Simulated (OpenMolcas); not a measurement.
# Re⁶⁺ among point charges: CASSCF and CASPT2 levels and susceptibility

Aim: the splitting of the states of Re⁶⁺ in the field of 5 point charges, its lowest levels with spin-orbit coupling and its magnetic susceptibility.

The numbers are computed with OpenMolcas 26.06 (state-averaged CASSCF and CASPT2, spin-orbit coupling by RASSI with atomic mean-field integrals), except any that are marked as measured or tabulated.

## Step 1: What is computed

* Species: Re⁶⁺ (rhenium, Z = 75, 69 electrons)
* Basis: ANO-RCC-VDZP [7s6p4d2f1g], 68 functions
* Scalar Hamiltonian: DKH2, point nucleus
* Inactive shells: 1s 2s 2p 3s 3p 3d 4s 4p 4d 4f 5s 5p
* Active space: 1 electron in 5 orbitals (5d)
* Some configurations of this space: 5d
* Orbitals: optimised for each spin and parity, averaged over all roots

Outer shells as boxes (Hund's rule):

5d
```
5d [↑ ][  ][  ][  ][  ]
```

The ion sits among 5 point charges of -2 e arranged as a trigonal bipyramid (D3h), 2.11 Å from the ion, with the axial distance 2.363 Å.

The work runs as a chain of OpenMolcas steps in one folder; each step below is one input file. Labels, J, g values, rates, χT and fits are worked out afterwards by a script from the matrices that RASSI stores.

## Step 2: Basis and integrals

File a.inp:

```
&GATEWAY
Coord
1

Re 0.0 0.0 0.0
Basis=ANO-RCC-VDZP
Group=NoSym
NoMove
AngMom=0.0 0.0 0.0
AMFI
XField
5 Angstrom 0
2.110000 0.000000 0.000000 -2.000000
-1.055000 1.827314 0.000000 -2.000000
-1.055000 -1.827314 0.000000 -2.000000
0.000000 0.000000 2.363200 -2.000000
0.000000 0.000000 -2.363200 -2.000000
&SEWARD
```

The run is started by

```sh
> OMP_NUM_THREADS=1 MOLCAS_MEM=1689 MOLCAS_PROJECT=a pymolcas a.inp > a.log
```

The program printed:

```text
Basis set label: RE.ANO-RCC...7S6P4D2F1G.

      Electronic valence basis set:
      ------------------
      Associated Effective Charge  75.000000 au
      Associated Actual Charge     75.000000 au
      Nuclear Model: Point charge

      Shell  nPrim  nBasis  Cartesian Spherical Contaminant
         s      24       7        X
         p      21       6        X
         d      15       4                 X
         f      11       2                 X
         g       4       1                 X
                  Relativistic Douglas-Kroll-Hess integrals:
                    - DKH order of Hamiltonian: 2
                    - DKH order of Properties : 0
                  Atomic mean-field integrals
```

## Step 3: CASSCF: doublets, 5 roots

File a.inp:

```
&RASSCF
FileOrb=start.orb
Symmetry=1
Spin=2
nActEl=1 0 0
Inactive=34
Ras2=5
CIRoot=5 5 1
SDav=5
CIMx=300
Iter=120 100
PrWF=0.3
OrbListing=Nothing
MaxOrb=0
>>> COPY $Project.JobIph JOB001
```

start.orb holds the contracted functions of the basis, ordered by shell, or the orbitals of the step before.

The program printed, cut to the lines that bear on the results:

```text
[...]
      Number of active orbitals                  5
[...]
      Spin quantum number                      0.5
[...]
      Active orbitals                            5
[...]
      Number of CSFs                             5
      Number of root(s) required                 5
[...]
      Convergence after  8 iterations
[...]
      Natural orbitals and occupation numbers for root  1
      sym 1:  -0.000000   1.000000   0.000000   0.000000   0.000000
      Natural orbitals and occupation numbers for root  2
      sym 1:  -0.000000   0.000000   0.000000   1.000000  -0.000000
      Natural orbitals and occupation numbers for root  3
      sym 1:   1.000000  -0.000000   0.000000  -0.000000  -0.000000
::    RASSCF root number  1 Total energy: -16683.36983573
::    RASSCF root number  2 Total energy: -16683.36983573
::    RASSCF root number  3 Total energy: -16683.35762574
::    RASSCF root number  4 Total energy: -16683.35762573
::    RASSCF root number  5 Total energy: -16683.34898313
```

## Step 4: RASSI: spin-orbit coupling between the states

File a.inp:

```
&RASSI
NrOfJobIphs=1 5
1 2 3 4 5
IphNames
JOB001
EJob
SpinOrbit
DIPRint=1.0
SOCoupling=1000.0
Subsets=2
Property=9
'ANGMOM' 1 'ANGMOM' 2 'ANGMOM' 3 'MLTPL  1' 1 'MLTPL  1' 2 'MLTPL  1' 3
'AMFI' 1 'AMFI' 2 'AMFI' 3
SOProperty=3
'ANGMOM' 1 'ANGMOM' 2 'ANGMOM' 3
```

The program printed, cut to the lines that bear on the results:

```text
SPIN-FREE ENERGIES:
  (Shifted by EMIN (a.u.) =     -16683.3698357332)
 SF State       Relative EMIN(au)   Rel lowest level(eV)    D:o, cm**(-1)      L_eff
     1             0.0000000000        0.0000000000              0.0000         2.0
     2             0.0000000025        0.0000000673              0.0005         2.0
     3             0.0122099946        0.3322508783           2679.7841         2.0
     4             0.0122100034        0.3322511177           2679.7860         2.0
     5             0.0208526021        0.5674282104           4576.6172         2.0
     Dipole printing threshold changed to   1.00000000E+00
[...]
Eigenvalues of complex Hamiltonian:
   -----------------------------------
  (Shifted by EMIN (a.u.) =     -16683.3698357332)
 SO State       Relative EMIN(au)   Rel lowest level(eV)    D:o, cm**(-1)     J-value
     1            -0.0269539820        0.0000000000              0.0000         1.5
     2            -0.0269539820        0.0000000000              0.0000         1.5
     3            -0.0241582851        0.0760747881            613.5845         0.8
     4            -0.0241582851        0.0760747881            613.5845         0.8
     5             0.0251364328        1.4174523973          11432.5246         2.1
     6             0.0251364328        1.4174523973          11432.5246         2.1
     7             0.0345031993        1.6723350963          13488.2922         1.2
     8             0.0345031993        1.6723350963          13488.2922         1.2
     9             0.0367452375        1.7333440651          13980.3627         2.4
    10             0.0367452375        1.7333440651          13980.3627         2.4
Weights of the five most important spin-orbit-free states for each spin-orbit state.
[...]
```

These steps took 2.1 s in all on 1 thread of Arm Neoverse V2, shared host.

States without spin-orbit coupling:

| state | degeneracy | E (cm-1) | free-ion L (%) |
| --- | --- | --- | --- |
| 2E | 2 | 0 | D (100) |
| 2E | 2 | 2680 | D (100) |
| 2A1 | 1 | 4577 | D (100) |

With spin-orbit coupling:

| E (cm-1) | Degeneracy | Label | 2S+1 | g |
| --- | --- | --- | --- | --- |
| 0.0 | 2 | E1/2 | 2 | 0.50 1.62 1.62 |
| 613.6 | 2 | E3/2 | 2 | 0.00 0.00 2.56 |
| 11433 | 2 | E3/2 | 2 | 0.00 0.00 3.43 |
| 13488 | 2 | E1/2 | 2 | 0.00 0.00 5.99 |
| 13980 | 2 | E1/2 | 2 | 1.50 3.62 3.62 |

Labels of spin-orbit levels are those of the rotation subgroup (D3 for D3h). Principal g values are given for doublets only; a zero marks a field direction without first-order Zeeman splitting.

Powder χT (cm³ K/mol): 0.17 at 2 K, 0.17 at 5 K, 0.17 at 10 K, 0.18 at 20 K, 0.18 at 50 K, 0.19 at 100 K, 0.20 at 150 K, 0.21 at 200 K, 0.22 at 250 K, 0.23 at 300 K.

## Step 5: CASPT2: IPEA 0.25, imaginary shift 0.1 (closed shells correlated: 4f 5s 5p)

File a.inp:

```
>>> COPY JOB001 $Project.JobIph
&CASPT2
Multistate=5 1 2 3 4 5
NoMult
Frozen=23
IPEA=0.25
Imaginary=0.1
MaxIter=60
WThr=0.0 0.3 0.05
PrWF=0.5
NoMix
```

The run is started by

```sh
> OMP_NUM_THREADS=1 MOLCAS_MEM=1689 MOLCAS_PROJECT=a pymolcas a.inp > a.log
```

The program printed:

```text
Orbital specifications:
      -----------------------

      Symmetry species                           1
                                                 a
      Frozen orbitals                           23
      Inactive orbitals                         11
      Active orbitals                            5
      Secondary orbitals                        29
      Deleted orbitals                           0
      Number of basis functions                 68
Type of calculation                        SS-CASPT2
      Fock operator                              state-specific
      IPEA shift                                 0.25
      Real shift                                 0.00
      Imaginary shift                            0.10
      The input orbitals will be transformed to quasi-canonical
Reference energy:      -16683.3698357332
      E2 (Non-variational):      -0.6808224035
      Shift correction:          -0.0000788874
      E2 (Variational):          -0.6809012909
      Total energy:          -16684.0507370241
      Residual norm:              0.0000000718
      Reference weight:           0.93998
      Contributions to the CASPT2 correlation energy
      Active & Virtual Only:         -0.0000000003
      One Inactive Excited:          -0.0456494471
      Two Inactive Excited:          -0.6351729561
Reference energy:      -16683.3698357307
      E2 (Non-variational):      -0.6808224675
      Shift correction:          -0.0000788877
      E2 (Variational):          -0.6809013552
      Total energy:          -16684.0507370859
      Residual norm:              0.0000000705
      Reference weight:           0.93998
      Contributions to the CASPT2 correlation energy
      Active & Virtual Only:         -0.0000000003
      One Inactive Excited:          -0.0456495280
      Two Inactive Excited:          -0.6351729392
::    CASPT2 Root  1     Total energy: -16684.05073702
::    CASPT2 Root  2     Total energy: -16684.05073709
::    CASPT2 Root  3     Total energy: -16684.03864292
::    CASPT2 Root  4     Total energy: -16684.03904573
::    CASPT2 Root  5     Total energy: -16684.02993930
```

Time for this run: 1.5 s (1 thread of Arm Neoverse V2, shared host).

SS-CASPT2: lowest energy less the reference's lowest, -0.6809 hartree; reference weights 0.940.

States without spin-orbit coupling:

| state | degeneracy | E (cm-1) | free-ion L (%) |
| --- | --- | --- | --- |
| 2E | 2 | 0 | D (100) |
| 2E | 2 | 2610 | D (100) |
| 2A1 | 1 | 4565 | D (100) |

With spin-orbit coupling:

```
E (cm-1)  Degeneracy  Label  2S+1               g
       0           2   E1/2     2  0.50 1.62 1.62
     570           2   E3/2     2  0.00 0.00 2.56
   11420           2   E3/2     2  0.00 0.00 3.43
   13420           2   E1/2     2  0.00 0.00 5.99
   13970           2   E1/2     2  1.50 3.62 3.62
```

Powder χT (cm³ K/mol): 0.17 at 2 K, 0.17 at 5 K, 0.17 at 10 K, 0.18 at 20 K, 0.18 at 50 K, 0.20 at 100 K, 0.21 at 150 K, 0.22 at 200 K, 0.23 at 250 K, 0.24 at 300 K.

## Step 6: The methods side by side

A. CASSCF
B. SS-CASPT2, IPEA 0.25, imaginary shift 0.1 (closed shells correlated: 4f 5s 5p)

| method | ground state | first state of that spin (cm-1) | first gap with spin-orbit (cm-1) | χT at 300 K |
| --- | --- | --- | --- | --- |
| A | 2E | 2E 2680 | 613.6 | 0.23 |
| B | 2E | 2E 2610 | 566.7 | 0.24 |

## Step 7: Summary of results

| quantity | value |
| --- | --- |
| method | SS-CASPT2, IPEA 0.25, imaginary shift 0.1 (closed shells correlated: 4f 5s 5p) |
| spin-free ground state | 2E, 2-fold in its orbital part |
| first state of the same spin within the active space | 2E at 2610 cm⁻¹ |
| lowest level | 2-fold E1/2, g = 0.50, 1.62, 1.62 |
| next level | 566.7 cm⁻¹ |
| χT at 300 K | 0.24 cm³ K/mol |
| effective moment at 300 K | 1.37 μB |

Cost by method:

| method | time of its own steps | time with the reference |
| --- | --- | --- |
| A. CASSCF | 2.1 s | 2.1 s |
| B. SS-CASPT2, IPEA 0.25, imaginary shift 0.1, +4f 5s 5p | 1.5 s | 3.6 s |

Times are of one thread on a shared host.

**Reading.** The spin-free ground state (2E) comes to 100 % from free-ion D terms and keeps the highest spin of the shell. χT at 300 K is 0.24, against 0.38 cm³ K/mol for the spin alone, so orbital moment lowers it. CASPT2 does not keep the components of a term degenerate, and the means are used. The field of point charges can differ much from that of real complexes. Point charges carry no covalency, so the field is a model and not that of real ligands.
